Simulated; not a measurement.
# WS2: O on a S site, part 2 of 3

Aim: put O on a S site into a supercell of WS2 (P6_3/mmc host), relax it, and see where its spin, its levels and any extra charge sit.

DFT PBE, scalar-relativistic, plane waves, PAW. The steps go on from the part before.

## (4) The neutral defect

The COD entry's cell or inner coordinates are ideal or old and differ from later refinements, so a difference from it is no clean test against experiment.

Contents of input.yaml:

```yaml
crystal:
  lattice:
    - [9.54, 0.0, 0.0]
    - [-4.77, 8.261882, 0.0]
    - [0.0, 0.0, 12.5]
  atoms:
    - { symbol: W, position: [0.1111302395, 0.2220403938, 0.2496009984] }
    - { symbol: W, position: [0.1111360955, 0.55531369, 0.2499354033] }
    - { symbol: W, position: [0.1111330498, 0.8887629126, 0.2499300427] }
    - { symbol: W, position: [0.4444051222, 0.2220387793, 0.2499299988] }
    - { symbol: W, position: [0.4444040218, 0.5553203724, 0.249934628] }
    - { symbol: W, position: [0.4444644885, 0.8887062985, 0.2499400719] }
    - { symbol: W, position: [0.7778550575, 0.2220327718, 0.2499379909] }
    - { symbol: W, position: [0.7777987477, 0.5553745967, 0.2498728358] }
    - { symbol: W, position: [0.7778560488, 0.8887711116, 0.2499368602] }
    - { symbol: W, position: [0.2183691637, 0.1148555615, 0.7508862155], spin: 0.2 }
    - { symbol: W, position: [0.2183772974, 0.4365606071, 0.750885177], spin: 0.2 }
    - { symbol: W, position: [0.2226680041, 0.7778510225, 0.7471133431] }
    - { symbol: W, position: [0.555387045, 0.110563615, 0.7471068021] }
    - { symbol: W, position: [0.5545829881, 0.4438156319, 0.7485767543] }
    - { symbol: W, position: [0.5553877568, 0.7778500399, 0.7471121137] }
    - { symbol: W, position: [0.8966809074, 0.11485955, 0.7508902214], spin: 0.2 }
    - { symbol: W, position: [0.8894263611, 0.4438018587, 0.7485762521] }
    - { symbol: W, position: [0.889426963, 0.7786558241, 0.7485784119] }
    - { symbol: O, position: [0.1111388091, 0.2220918073, 0.6629383996], spin: 0.2 }
    - { symbol: S, position: [0.1114926027, 0.5508603014, 0.6232873034] }
    - { symbol: S, position: [0.1114957324, 0.8936656598, 0.6232924967] }
    - { symbol: S, position: [0.439560901, 0.2217494017, 0.6232898828] }
    - { symbol: S, position: [0.4395708105, 0.550869279, 0.6232909657] }
    - { symbol: S, position: [0.4444797956, 0.8887493812, 0.6215363138] }
    - { symbol: S, position: [0.7823785827, 0.2217328345, 0.6232909511] }
    - { symbol: S, position: [0.7778167896, 0.5554238228, 0.6234185549] }
    - { symbol: S, position: [0.7823779058, 0.8936638769, 0.6232941055] }
    - { symbol: S, position: [0.2223585931, 0.1108095024, 0.1243999044] }
    - { symbol: S, position: [0.2223614679, 0.4445019262, 0.1244023548] }
    - { symbol: S, position: [0.2222462332, 0.7775909635, 0.1244953014] }
    - { symbol: S, position: [0.5555770933, 0.1109235207, 0.1244973167] }
    - { symbol: S, position: [0.5555339574, 0.4442474493, 0.1244201567] }
    - { symbol: S, position: [0.5555760216, 0.7776028088, 0.1244966465] }
    - { symbol: S, position: [0.8886669467, 0.1108087365, 0.1244033217] }
    - { symbol: S, position: [0.8889296773, 0.4442371034, 0.124425251] }
    - { symbol: S, position: [0.888926535, 0.7776393922, 0.1244207058] }
    - { symbol: S, position: [0.1111398286, 0.2220996541, 0.8826401634] }
    - { symbol: S, position: [0.1130366432, 0.556139918, 0.873406961] }
    - { symbol: S, position: [0.1130398311, 0.8899360393, 0.873405623] }
    - { symbol: S, position: [0.4432966756, 0.2201991065, 0.8733991557] }
    - { symbol: S, position: [0.4433040167, 0.5561393059, 0.8734070918] }
    - { symbol: S, position: [0.4444850265, 0.8887581239, 0.8722489237] }
    - { symbol: S, position: [0.7770901696, 0.2201857273, 0.8734105113] }
    - { symbol: S, position: [0.7778165333, 0.5554264308, 0.8738630761] }
    - { symbol: S, position: [0.7770950891, 0.8899272105, 0.8734081375] }
    - { symbol: S, position: [0.221992349, 0.1111746681, 0.3753325758] }
    - { symbol: S, position: [0.2219910054, 0.443759992, 0.375344612] }
    - { symbol: S, position: [0.2221836025, 0.777563542, 0.3753542788] }
    - { symbol: S, position: [0.5556026551, 0.1109857014, 0.3753556263] }
    - { symbol: S, position: [0.555520338, 0.4442362229, 0.3753342198] }
    - { symbol: S, position: [0.5556048996, 0.7775710768, 0.3753593387] }
    - { symbol: S, position: [0.8894170157, 0.111182559, 0.3753490817] }
    - { symbol: S, position: [0.8889400511, 0.4442343048, 0.3753377851] }
    - { symbol: S, position: [0.8889380799, 0.7776522827, 0.3753363919] }
magnetization:
  spin_polarized: true
basis:
  ecutwfc: 420
  fft_grid_basis: typed
kpoints:
  mp_grid: { grid: [3, 3, 1] }
hamiltonian:
  xc: pbe
  pseudopotentials: { kind: paw }
scf:
  occupations: { method: gaussian, width: 0.05 }
output:
  forces: true
  stress: false
  eigenvalues: true
  bader: true
  write_density: true
  volumetric_format: npy
  populations: true
```

Command:

```console
$ dft run input.yaml --threads 8 --pin off --max-ram 16384MiB --backend cpu --events-out ev --progress --plain --runs-dir out
```

Log:

```text
Warning: RAYON_NUM_THREADS=8 ignored (pool sized by the plan → 8); use --threads N
Engine: dft, x86_64-unknown-linux-gnu
Pseudopotentials: kind: paw
Pseudopotential: W, paw, valence charge 14, recommended cutoff 420 eV (normal), W.paw
Pseudopotential: O, paw, valence charge 6, recommended cutoff 420 eV (normal), O.paw
Pseudopotential: S, paw, valence charge 6, recommended cutoff 420 eV (normal), S.paw
Functional definition: PBE
  parameter kappa = 0.804
  parameter beta = 0.06672455060314922
  exchange = pbe_x(kappa = kappa, mu = beta*pi^2/3)
  correlation = pbe_c(beta = beta)
Crystal: 54 atoms, lattice volume = 985.229 Å³
Basis set: ecut = 420 eV, 19181 PW (Γ), exchange–correlation on 128×128×180 points (8 copies of the dense FFT grid, shifted against one another)
Bands: 289, of which v1, the nominal top of the filled ones, is band 234 counted from 1 (233 counted from 0)
Symmetry: 1 space group operations
Space group: P1 (ITA 1), of the structure as read, at distance tolerance 1.0e-4 Å
Magnetic group: BNS 1.1 (UNI 1), of the structure as read, at distance tolerance 1.0e-4 Å
k-points: 5 of 9 (time reversal used)
Non-local potential: W, projectors of the file, l = 0: 3, l = 1: 2, l = 2: 2, l = 3: 1
Non-local potential: O, projectors of the file, l = 0: 2, l = 1: 2, l = 2: 1
Non-local potential: S, projectors of the file, l = 0: 2, l = 1: 2, l = 2: 2
PAW form: soft (Blöchl's): semilocal exchange-correlation on the pseudo side does not see the compensation charge
PAW one-centre angular grid: W, 590 points (default); XC on 64 Gauss nodes
PAW one-centre angular grid: O, 110 points (default); XC on 64 Gauss nodes
PAW one-centre angular grid: S, 110 points (default); XC on 64 Gauss nodes
Starting moments: Σ|m| = 0.8 μB on 4 of 54 sites
Initial wavefunctions: pseudopotential atomic-orbital guess
Functional: x = pbe(κ = 0.804, μ = 0.2195149727645171), c = pbe(β = 0.06672455060314922)
SCF iter   1: F=—  HF=-219118.754329 eV  |F-HF|=—  |Δ(HF+E_count)|=         —  Δρ=2.63e-2 (↑2.63e-2 ↓2.44e-2)  dr2=4.19e1  dr2_m=4.57e-2  M=0.000 μB ∫|m|=0.176 μB  β_m=0.30  ethr=3.10e-3  ⟨swp⟩=6.0  Hψ=12092  notcnv=0
Mixer restart at iter 1: flushing history
preconditioner: auto → Resta (q_TF=auto, 2.410 Å⁻¹)  ε∞=7.0  [insulator: Δε(μ)=0.465 eV  Ē_g=8.663 eV  σ=0.050 eV  W_gap=1.00  n_scr=236 (ndim 8)  ℏωp=21.3 eV  f_vac=0.010  D(μ)=0.00/eV (n_scr^D=0)  ε∞_Penn≈7.0]
spin=Collinear: Resta preconditioning applied to the charge; magnetization (m = ρ↑ − ρ↓) channel mixes plain (no charge-response kernel on spin).
SCF iter   2: F=—  HF=-219111.923552 eV  |F-HF|=—  |Δ(HF+E_count)|=    6.83e0  Δρ=1.65e-2 (↑1.65e-2 ↓1.57e-2)  dr2=1.58e1  dr2_m=2.54e-2  M=0.000 μB ∫|m|=0.117 μB  β_m=0.51  ethr=3.10e-3  ⟨swp⟩=2.0  Hψ=5024  notcnv=0  defer=476
[... 10 lines left out ...]
SCF iter  13: F=—  HF=-219109.279510 eV  |F-HF|=—  |Δ(HF+E_count)|=   1.09e-7  Δρ=1.84e-6 (↑1.84e-6 ↓1.81e-6)  dr2=2.59e-7  dr2_m=2.42e-11  M=0.000 μB ∫|m|=0.000 μB  β_m=0.84  ethr=6.44e-10  ⟨swp⟩=2.0  Hψ=4510  notcnv=0  defer=476
SCF iter  14: F=—  HF=-219109.279510 eV  |F-HF|=—  |Δ(HF+E_count)|=   1.54e-7  Δρ=1.10e-6 (↑1.10e-6 ↓1.07e-6)  dr2=1.19e-7  dr2_m=1.08e-11  M=0.000 μB ∫|m|=0.000 μB  β_m=0.79  ethr=5.54e-11  ⟨swp⟩=2.0  Hψ=4510  notcnv=0  defer=476
SCF iter  15: F=-219109.279510 eV  HF=-219109.279510 eV  |F-HF|=5.62e-9  |Δ(HF+E_count)|=   2.39e-8  Δρ=4.68e-7 (↑4.68e-7 ↓4.62e-7)  dr2=2.17e-8  dr2_m=3.19e-12  M=0.000 μB ∫|m|=0.000 μB  ethr=2.14e-11  ⟨swp⟩=11.6  Hψ=12960  notcnv=0
SCF 1 converged in 15 iterations: F = -219109.279510 eV  dr2 = 2.17e-8
WARN: the starting moments were not kept: the SCF closed with an absolute magnetisation of 6.0e-6 μB, where they sum to 0.8 μB in size (4 sites). That is at most 0.1 of that sum. Measured as dr2_m measures the in/out step, that magnetisation stands 9.8e-13 eV from none, at or under the dr2_threshold of 1.0e-7 eV: it is no larger than a step whose dr2_m would equal this threshold. The system may hold no moment; this SCF shows only that its start led to no more than that. To try another start: raise the starting moments (crystal.atoms[].spin, magnetization.per_species, magnetization.initial_magnetization, or on a non-collinear deck that types none of these the spinor_matrix: blocks that start its atoms; where the total moment is fixed, keep their sum and leave initial_magnetization as it is; typed ones take the place of any that the run laid by itself, positive ones on a crystal's lanthanoids without a Hubbard term where scf.initial_density.shell_occupations: [] is typed) or, if the notice of its spin-set hold's release reads "site moments contracting" or "site moments show no strong build", lengthen the hold (scf.mixing.spin_hold: { on: { confirm: 4 } }). Each may lead to a state that holds a moment. A second SCF, from the converged charge density, with the starting moments and any scf.initial_density.shell_occupations laid on it anew, would have followed, and was not run: the deck does not ask for one (magnetization.retry_lost_moments is false, the default). To let it run, set magnetization.retry_lost_moments: true and run the deck again, where that key's refused combinations let it; where memory then withholds it, that run's warning says so.
SCF converged after 15 iterations
Magnetization: 0.0000 μB (234.0000 up, 234.0000 down)
Absolute magnetization: 0.0000 μB (∫|ρ↑−ρ↓|, with the PAW one-centre terms)
Spin contamination: 0.0000 ħ² per cell (⟨S²⟩ above its minimum at these occupations)
Per-site moments (μB) at R_I (Å): [(3.509236352849132e-10, 0.9956459283950396), (-2.134633713456504e-9, 0.9957544459113504), (2.5603600907476347e-10, 0.9957649438534698), (5.109898591208302e-9, 0.9957642114282061), (-1.7721536251576964e-9, 0.9957565625643844), (2.261269862067419e-9, 0.9959410627194075), (-2.6808421552977286e-9, 0.9957599879581891), (5.708473151978226e-9, 0.996093381259156), (-2.4058176918700226e-10, 0.9957573838933204), (3.202937577463932e-7, 0.8601576748608186), (3.1443664661120083e-7, 0.8601612013552464), (-1.2100448064937266e-7, 0.9938788171728967), (-1.2346619121297786e-7, 0.9938708044770306), (-8.961939845488043e-8, 0.9951497907730528), (-1.2173116040071582e-7, 0.9938668401587141), (3.188773147580889e-7, 0.8601433744044684), (-8.955863586287872e-8, 0.9951568952191525), (-9.408687413117468e-8, 0.9951222565313352), (3.8368261774702035e-7, 0.8601433744044684), (-6.469668226213093e-8, 0.9951611649442105), (-6.534098399060825e-8, 0.9951576096221514), (-6.533901932250974e-8, 0.9951550494107141), (-6.360737381273809e-8, 0.9951497907730528), (3.3200438150516286e-8, 0.9953287725899032), (-6.411231364668678e-8, 0.9951568952191525), (6.101465706511528e-9, 0.9976241837852401), (-6.453057082041082e-8, 0.9951222565313352), (-1.3532665538473055e-9, 0.9957635658986652), (-8.152796110321842e-10, 0.9957612914645985), (-5.358638567968668e-10, 0.995953944209157), (-2.358892713577862e-9, 0.9959444996816552), (-3.29099323750745e-9, 0.9961010246721838), (-9.114887687798894e-10, 0.9959410627194075), (-1.5490707226504329e-9, 0.9957626456795088), (-2.169409377956682e-9, 0.996093381259156), (-1.3593829745717955e-9, 0.9960991810530362), (-2.313480398816474e-7, 0.9978401327443167), (-7.488444362316505e-8, 0.9937151643604385), (-7.50947346412737e-8, 0.9937074241489395), (-7.632895411779433e-8, 0.9937061142420375), (-7.781008619613082e-8, 0.9937329068017569), (3.654712150377243e-8, 0.9938668401587141), (-7.707993899536717e-8, 0.9937036883934368), (7.550663913524634e-9, 0.9980422207201955), (-7.497705539429165e-8, 0.9937350343307043), (-7.71940998090408e-10, 0.9956459283950396), (1.5045221242927043e-9, 0.9956650175026098), (-1.6318047362739613e-9, 0.9959491532107497), (-6.484051039942489e-10, 0.9959516320967919), (-1.7667215185209074e-9, 0.9957565625643844), (-3.9948330794199657e-10, 0.9959645934071939), (-4.4346528889002043e-10, 0.9956635574188027), (-2.988282296247366e-9, 0.9957544459113504), (-2.440321114685822e-9, 0.9957573838933204)]
Free energy (F): -219109.279510 eV
Harris-Foulkes:  -219109.279510 eV  (|F-HF|=5.62e-9)
Internal energy: -219109.279510 eV  (E = F + TS)
E sigma→0 (E₀):  -219109.279510 eV
Fermi energy:    11.691092 eV
--- Per-component energies (eV) ---
  E_band       = -3641.361393
  E_kinetic    = 12048.483223
  E_local      = -33316.804116  (includes V_loc(G=0)·N_el)
  E_nonlocal   = 1050.570335
  E_hartree    = 13254.275037
  E_xc         = -8290.974974
  E_vxc        = -7471.364705  (∫ρ·V_xc dr)
  E_paw        = -175292.660912  (= ΣΔE_a)
  E_vpaw       = -2460.797326  (= ΣTr[D̂ρ^β])
  E_aug_tail   = 0.001355  (compensation charges beyond the density's cutoff)
  E_ewald      = -28562.169457
  E_smearing   = -0.000000  (= −TS)
  E_closure    = 0.000000  (closes the sum)
  Σ components = -219109.279510   (vs F -219109.279510, Δ=0.00e0)
--- Forces (eV/Å), atoms counted from 1 ---
  atom   1  W     -0.00000807     0.00003826     0.00074643
  atom   2  W     -0.00118679     0.00099283    -0.00054089
  atom   3  W      0.00030508    -0.00111653    -0.00033672
  atom   4  W      0.00150153     0.00025726    -0.00026438
  atom   5  W      0.00105735     0.00079100    -0.00029548
  atom   6  W     -0.00009054     0.00003192     0.00015875
  atom   7  W     -0.00123856     0.00077857    -0.00050886
  atom   8  W     -0.00007401    -0.00003115     0.00049160
  atom   9  W     -0.00024851    -0.00146510    -0.00039708
  atom  10  W     -0.01498930     0.00973919    -0.00198034
  atom  11  W      0.00040482    -0.01775351    -0.00153692
  atom  12  W     -0.00308959    -0.00220797     0.00022444
  atom  13  W     -0.00124944     0.00477555     0.00126423
  atom  14  W      0.00296350     0.00066269    -0.00081489
  atom  15  W      0.00302427    -0.00192748     0.00098627
  atom  16  W      0.01498541     0.00752708    -0.00212254
  atom  17  W     -0.00264180     0.00157730     0.00003081
  atom  18  W      0.00132819    -0.00346969    -0.00063914
  atom  19  O      0.00038052     0.00007318    -0.00596395
  atom  20  S     -0.00094621    -0.00247165     0.00265883
  atom  21  S     -0.00299472     0.00069869     0.00189610
  atom  22  S     -0.00111873     0.00133227     0.00241163
  atom  23  S      0.00085018    -0.00317890     0.00184470
  atom  24  S     -0.00032775     0.00029110     0.00167231
  atom  25  S      0.00139366     0.00247796     0.00177526
  atom  26  S     -0.00027743    -0.00006902    -0.00258914
  atom  27  S      0.00231395     0.00118802     0.00165587
  atom  28  S      0.00046987    -0.00015529     0.00002809
  atom  29  S      0.00016665     0.00025606     0.00016066
  atom  30  S     -0.00061972     0.00000444     0.00072905
  atom  31  S     -0.00024854     0.00078248     0.00062384
  atom  32  S      0.00073480     0.00021341     0.00050057
  atom  33  S      0.00062569    -0.00048149     0.00096944
  atom  34  S     -0.00000825    -0.00000872     0.00023231
  atom  35  S     -0.00066221     0.00039268     0.00019792
  atom  36  S      0.00008848    -0.00078272     0.00051900
  atom  37  S      0.00096969    -0.00040659     0.00377174
  atom  38  S      0.00180962    -0.00140574    -0.00323833
  atom  39  S     -0.00033918     0.00215587    -0.00270230
  atom  40  S     -0.00138199    -0.00119874    -0.00278969
  atom  41  S     -0.00227792    -0.00130580    -0.00310113
  atom  42  S     -0.00040013    -0.00006476     0.00022686
  atom  43  S      0.00165948    -0.00009824    -0.00374239
  atom  44  S     -0.00008228    -0.00056900     0.00512878
  atom  45  S      0.00019197     0.00286421    -0.00289305
  atom  46  S     -0.00249363     0.00166807     0.00440900
  atom  47  S      0.00029060    -0.00283083     0.00323798
  atom  48  S     -0.00077804    -0.00004323    -0.00014586
  atom  49  S     -0.00029043     0.00087990    -0.00024695
  atom  50  S      0.00104246     0.00048762    -0.00114372
  atom  51  S      0.00069561    -0.00053470    -0.00067451
  atom  52  S      0.00216395     0.00122714     0.00275301
  atom  53  S     -0.00149506     0.00065289    -0.00127829
  atom  54  S      0.00014173    -0.00124001    -0.00133489
  max |Σ_I F_I| component: 2.40e-5 eV/Å
--- Band table (eV; the first three rows and the last of 10) ---
[... 4 lines left out ...]
--- Löwdin populations: 54 sites ---
  site symbol       q [e]    m [muB]
     0      W     13.5303     0.0000
     1      W     13.5303    -0.0000
     2      W     13.5303     0.0000
     3      W     13.5303     0.0000
     4      W     13.5303    -0.0000
     5      W     13.5304     0.0000
     6      W     13.5303    -0.0000
     7      W     13.5308     0.0000
     8      W     13.5303    -0.0000
     9      W     13.3707     0.0000
    10      W     13.3707     0.0000
    11      W     13.5304    -0.0000
    12      W     13.5304    -0.0000
    13      W     13.5286    -0.0000
    14      W     13.5304    -0.0000
    15      W     13.3707     0.0000
    16      W     13.5286    -0.0000
    17      W     13.5286    -0.0000
    18      O      6.5946     0.0000
    19      S      6.1290    -0.0000
    20      S      6.1290    -0.0000
    21      S      6.1290    -0.0000
    22      S      6.1289    -0.0000
    23      S      6.1114     0.0000
    24      S      6.1289    -0.0000
    25      S      6.1192     0.0000
    26      S      6.1290    -0.0000
    27      S      6.1187    -0.0000
    28      S      6.1187     0.0000
    29      S      6.1189    -0.0000
    30      S      6.1189    -0.0000
    31      S      6.1190    -0.0000
    32      S      6.1189    -0.0000
    33      S      6.1187    -0.0000
    34      S      6.1190    -0.0000
    35      S      6.1190    -0.0000
    36      S      6.1278    -0.0000
    37      S      6.1135    -0.0000
    38      S      6.1135    -0.0000
    39      S      6.1135    -0.0000
    40      S      6.1135    -0.0000
    41      S      6.1052     0.0000
    42      S      6.1135    -0.0000
    43      S      6.1290     0.0000
    44      S      6.1135    -0.0000
    45      S      6.1132    -0.0000
    46      S      6.1132     0.0000
    47      S      6.1175    -0.0000
    48      S      6.1175    -0.0000
    49      S      6.1159    -0.0000
    50      S      6.1175    -0.0000
    51      S      6.1132    -0.0000
    52      S      6.1159    -0.0000
    53      S      6.1159    -0.0000
  spilling = 0.008944 (of n_electrons = 468.000000)
--- Bader charges: 54 sites ---
  site symbol  charge [e]  shift [e]    m [muB]
     0      W      1.3778     0.0049     0.0000
     1      W      1.3771     0.0049     0.0000
     2      W      1.3771     0.0049     0.0000
     3      W      1.3771     0.0049     0.0000
     4      W      1.3770     0.0049     0.0000
     5      W      1.3773     0.0049     0.0000
     6      W      1.3771     0.0049     0.0000
     7      W      1.3762     0.0049     0.0000
     8      W      1.3770     0.0049     0.0000
     9      W      1.5098     0.0041     0.0000
    10      W      1.5097     0.0041     0.0000
    11      W      1.3710     0.0047     0.0000
    12      W      1.3710     0.0047     0.0000
    13      W      1.3768     0.0048     0.0000
    14      W      1.3710     0.0047     0.0000
    15      W      1.5097     0.0041     0.0000
    16      W      1.3768     0.0048     0.0000
    17      W      1.3768     0.0048     0.0000
    18      O     -1.0707     0.0004     0.0000
    19      S     -0.6923     0.0023     0.0000
    20      S     -0.6924     0.0023     0.0000
    21      S     -0.6924     0.0023     0.0000
    22      S     -0.6923     0.0023     0.0000
    23      S     -0.6883     0.0025     0.0000
    24      S     -0.6924     0.0023     0.0000
    25      S     -0.6910     0.0024     0.0000
    26      S     -0.6924     0.0023     0.0000
    27      S     -0.6901     0.0024     0.0000
    28      S     -0.6901     0.0024     0.0000
    29      S     -0.6896     0.0024     0.0000
    30      S     -0.6896     0.0024     0.0000
    31      S     -0.6894     0.0024     0.0000
    32      S     -0.6896     0.0024     0.0000
    33      S     -0.6901     0.0024     0.0000
    34      S     -0.6894     0.0024     0.0000
    35      S     -0.6894     0.0024     0.0000
    36      S     -0.6719     0.0024     0.0000
    37      S     -0.6872     0.0024     0.0000
    38      S     -0.6872     0.0024     0.0000
    39      S     -0.6872     0.0024     0.0000
    40      S     -0.6871     0.0024     0.0000
    41      S     -0.6827     0.0025     0.0000
    42      S     -0.6872     0.0024     0.0000
    43      S     -0.6973     0.0024     0.0000
    44      S     -0.6872     0.0024     0.0000
    45      S     -0.6838     0.0024     0.0000
    46      S     -0.6838     0.0024     0.0000
    47      S     -0.6886     0.0024     0.0000
    48      S     -0.6887     0.0024     0.0000
    49      S     -0.6875     0.0024     0.0000
    50      S     -0.6887     0.0024     0.0000
    51      S     -0.6838     0.0024     0.0000
    52      S     -0.6875     0.0024     0.0000
    53      S     -0.6875     0.0024     0.0000
  estimated error of the sums over rays = 4.4e-4 e
```

Run time: 3.9 min. Hardware: 8 threads of Intel Xeon Platinum 8259CL at 2.50GHz (Skylake/Cascade Lake), shared host; peak memory 9.7 GiB.

Density of the defect cell less that of the perfect one in a lattice plane of the grid's cell (edges 9.54 and 12.50 Å, at 0.220 of the third edge), which holds W and O and S.

Ten even steps from ' ' (-0.69 e/Å³) to '@' (6.18 e/Å³):
```
............                      ..
..    ......    ..          ..    ..
    ..    ....                  ....
..      ............      ..........
............                      ..
  ::==::......        ..        ....
  --@@::    ......          ......  
            ....              ....  
            ......          ......  
            ......          ......  
          ..          ....        ..
....    ....            ..        ..
                                    
                              ..    
      ....        ..          ....  
  ......      ......        ....    
    ..                              
            ....      ....          
..............      ......      ....
............                      ..
```
Columns run along the first of these edges and rows up along the second, over one cell in 18 and 20 even steps from the bottom left corner. Atoms in the plane (fractional): W at (0.11, 0.25), W at (0.44, 0.25), W at (0.78, 0.25), O at (0.11, 0.66), S at (0.44, 0.62), S at (0.78, 0.62), S at (0.11, 0.88), S at (0.44, 0.87), S at (0.78, 0.87).

(Continued in part 3 of 3.)
